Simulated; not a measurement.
**TiTc: convergence with smearing width**

Input of the first run (smearing width 0.3 eV); the others differ in this setting and in those tied to it:

Contents of input.yaml:

```yaml
crystal:
  lattice:
    - [3.11, 0.0, 0.0]
    - [0.0, 3.11, 0.0]
    - [0.0, 0.0, 3.11]
  atoms:
    - { symbol: Tc, position: [0.0, 0.0, 0.0] }
    - { symbol: Ti, position: [0.5, 0.5, 0.5] }
hamiltonian:
  xc: pbe
  pseudopotentials: { kind: paw }
kpoints:
  mp_grid: { grid: [7, 7, 7] }
scf:
  occupations: { method: methfessel_paxton, width: 0.3 }
output:
  forces: true
  stress: true
  eigenvalues: true
```

Potentials or basis: built-in PAW earlier set.

Launch:

```console
$ dft run input.yaml --threads 2 --pin off --max-ram 5632MiB --backend cpu --events-out ev --progress --plain --runs-dir out
```

Hardware: 2 threads of Intel(R) Xeon(R) Processor @ 2.50GHz (Skylake/Cascade Lake) (shared host).

The values tried are 0.3 eV, 0.2 eV, 0.15 eV, 0.1 eV, 0.05 eV, 0.025 eV, 0.01 eV, 0.005 eV, loosest first. From which on does the energy stay within 1 meV/atom of the tightest run that finished?

From 0.05 eV on.

```
smearing width  energy less the tightest run, at zero smearing (meV/atom)  pressure (GPa)  SCF cycles  CPU time (s)  peak memory (GiB)
        0.3 eV                                                      -1.97           -1.27           6           1.8               0.31
        0.2 eV                                                      -1.71           -1.25           6           2.1               0.31
       0.15 eV                                                      -1.50           -1.23           6             2               0.31
        0.1 eV                                                      -1.11           -1.18           6             2               0.31
       0.05 eV                                                      -0.52           -1.15           6             2               0.31
      0.025 eV                                                      -0.24           -1.16           6             2               0.31
       0.01 eV                                                      -0.06           -1.21           7             2               0.31
      0.005 eV                                                       0.00           -1.24           7           2.1               0.31
```

Against the tightest run, the pressure stays within 0.1 GPa from 0.3 eV on. Narrower smearing needs a denser k mesh, so at a fixed mesh the narrowest width isn't the most accurate. The tightest run that finished is the yardstick and may itself not be fully converged.
